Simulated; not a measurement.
**SrCl2 (Fm-3m): cell relaxations under several functionals**

Aim: cell relaxations under several functionals, for SrCl2 (Fm-3m), run from a script.

Computed with an electronic-structure code, driven from Python. The levels of theory stand in the script.

**1. The system**

The structure is cubic, space group Fm-3m (No. 225). Conventional cell: a = 6.977 Å, b = 6.977 Å, c = 6.977 Å, α = 90.00°, β = 90.00°, γ = 90.00°. Around Sr (site symmetry m-3m) lie 8 Cl at 3.02 Å. Cl (site symmetry -43m) is surrounded by 4 Sr at 3.02 Å.

No structure file is read: the coordinates are typed or built in the script.

**2. The code**

The input, run_lattice.py:

```python
"""Relaxed cell of SrCl2 under several functionals."""

from dataclasses import dataclass
import warnings

import dft as az
import numpy as np


@dataclass(frozen=True)
class Options:
    occupations: str = "fixed"
    ecut: int = 470
    force_tol: float = 0.02


opts = Options()

def edges_and_angles(cell):
    cell = np.asarray(cell)
    a, b, c = np.linalg.norm(cell, axis=1)
    cosines = cell[1] @ cell[2] / (b * c), cell[0] @ cell[2] / (a * c), cell[0] @ cell[1] / (a * b)
    return (a, b, c, *np.degrees(np.arccos(cosines)))

warnings.simplefilter("ignore", az.DeckWarning)

cell = (
    az.Lattice.of([0.0, 3.48835, 3.48835], [3.48835, 0.0, 3.48835], [3.48835, 3.48835, 0.0])
    .atom("Sr", [0.0, 0.0, 0.0])
    .atom("Cl", [0.25, 0.25, 0.25])
    .atom("Cl", [0.75, 0.75, 0.75])
)

calc = cell.calculation()
calc = calc.kpoints(4).occupations(opts.occupations)
calc = calc.basis(opts.ecut)
calc = calc.relax(cell=True, force_tolerance=opts.force_tol)

levels = [("pbe", "none"), ("lda", "none"), ("rpbe", "none")]
print("level            a       b       c    alpha   beta  gamma  V/atom  steps")
for name, dispersion in levels:
    seen = []
    run = calc.functional(name, dispersion=dispersion).session().plan()
    out = run.execute(on_event=lambda e: seen.append(e) if e["event"] == "relax_step" else None)
    cell = out.lattice.cell_ang
    label = name if dispersion == "none" else f"{name}+{dispersion}"
    print("{:13s} {:7.4f} {:7.4f} {:7.4f} {:6.2f} {:6.2f} {:6.2f}".format(label, *edges_and_angles(cell)), f"{abs(np.linalg.det(cell)) / len(out.lattice.sites):7.3f} {len(seen):5d}")
```

**3. The calls as engine input**

The engine receives this input (first run):

```yaml
crystal:
  lattice:
    - [0.0, 3.48835, 3.48835]
    - [3.48835, 0.0, 3.48835]
    - [3.48835, 3.48835, 0.0]
  atoms:
    - { symbol: Sr, position: [0.0, 0.0, 0.0] }
    - { symbol: Cl, position: [0.25, 0.25, 0.25] }
    - { symbol: Cl, position: [0.75, 0.75, 0.75] }
basis:
  ecutwfc: 470.0
kpoints:
  mp_grid:
    grid: [4, 4, 4]
hamiltonian:
  xc: pbe
  dispersion: none
scf:
  occupations:
    method: fixed
relax:
  f_tol: 0.02
  cell: {}
```

**4. The run**

The run is started by

```console
$ python run_lattice.py
```

What it wrote:

```text
level            a       b       c    alpha   beta  gamma  V/atom  steps
pbe            4.9769  4.9769  4.9769  60.00  60.00  60.00  29.057     3
lda            4.8075  4.8075  4.8075  60.00  60.00  60.00  26.189     3
rpbe           5.0766  5.0766  5.0766  60.00  60.00  60.00  30.838     4
```

Wall time 9.4 s (1 thread of Arm Neoverse V1, shared host); peak memory 0.4 GiB.

**5. What changed from run to run**

The engine's inputs for the other runs:

Run 2, against run 1:

```diff
@@ -16 +16 @@
-  xc: pbe
+  xc: lda
```

Run 3, against run 1:

```diff
@@ -16 +16 @@
-  xc: pbe
+  xc: rpbe
```

Lines on the test bed's own set-up are left out of the output.

**6. Run by run**

The 3 runs, in the order started:

| run | functional | energy (eV/atom) | final volume (Å³/atom) | pressure (GPa) | gap on the mesh (eV) | SCF cycles in all | CPU time (s) |
| --- | --- | --- | --- | --- | --- | --- | --- |
| 1 | pbe | -1903.5773 | 29.06 | 0.04 | 5.24 | 15 | 2.7 |
| 2 | lda | -1846.6982 | 26.19 | 0.03 | 5.10 | 15 | 2.3 |
| 3 | rpbe | -1908.3299 | 30.84 | 0.03 | 5.34 | 20 | 3.5 |

Totals under unlike functionals or potentials can't be compared directly.

**7. How the relaxation of run 1 went**

Relaxation path:

```csv
step,E - E(step 1) (eV/cell),largest force component (eV/Å),pressure (GPa),volume (Å³)
1,0.0000,0.0000,0.99,84.90
2,-0.0071,0.0000,0.04,87.17
3,-0.0071,0.0000,0.04,87.17
```

Step 1 is the start. Step 3 repeats the geometry before it on a plane-wave basis chosen anew for that cell, so its energy need not be comparable with the rows above.

Lengths and angles in the start's conventional setting:

|  | before | after | change |
| --- | --- | --- | --- |
| a (Å) | 6.977 | 7.038 | +0.9 % |
| b (Å) | 6.977 | 7.038 | +0.9 % |
| c (Å) | 6.977 | 7.038 | +0.9 % |
| volume (Å³/atom) | 28.30 | 29.06 | +2.7 % |
| shortest distance (Å) | 3.021 | 3.048 | +0.9 % |
| space group (0.01 Å) | Fm-3m | Fm-3m | same |

The run keeps the 48 symmetry operations of the start, so it could not have lowered the symmetry.

**8. Path of the relaxation of run 3**

Relaxation path:

```
step  E - E(step 1) (eV/cell)  largest force component (eV/Å)  pressure (GPa)  volume (Å³)
   1                   0.0000                          0.0000            2.99        84.90
   2                  -0.0659                          0.0000            0.23        91.89
   3                  -0.0664                          0.0000            0.03        92.52
   4                  -0.0665                          0.0000            0.03        92.52
```

Step 1 is the start. Step 4 repeats the geometry before it on a plane-wave basis chosen anew for that cell, so its energy need not be comparable with the rows above.

Lengths and angles in the start's conventional setting:

|  | before | after | change |
| --- | --- | --- | --- |
| a (Å) | 6.977 | 7.179 | +2.9 % |
| b (Å) | 6.977 | 7.179 | +2.9 % |
| c (Å) | 6.977 | 7.179 | +2.9 % |
| volume (Å³/atom) | 28.30 | 30.84 | +9.0 % |
| shortest distance (Å) | 3.021 | 3.109 | +2.9 % |
| space group (0.01 Å) | Fm-3m | Fm-3m | same |

Forces and stress were held to the start's 48 operations: a distortion of lower symmetry was not tested.

**9. Outcome**

```
       quantity                                value
  runs compared                                    3
 relaxed volume  26.19 (lda) to 30.84 Å³/atom (rpbe)
gap on the mesh         5.10 (lda) to 5.34 eV (rpbe)
```

**Reading.** From smallest to largest: LDA (26.19 Å³ an atom, -7.5 % against the start), PBE (29.06 Å³ an atom, +2.7 % against the start) and RPBE (30.84 Å³ an atom, +9.0 % against the start). The spread is 17.8 % in volume. In run 1, over 1 move the cell grew by 2.7 % in volume, and the space group stayed Fm-3m. In run 3, over 2 moves the cell grew by 9.0 % in volume, and the space group stayed Fm-3m. What to keep in mind:
- Forces vanish by symmetry, so the ions can't move, and the end may be a saddle.
- Edges and angles that the script prints are those of the cell as typed, here a primitive one.
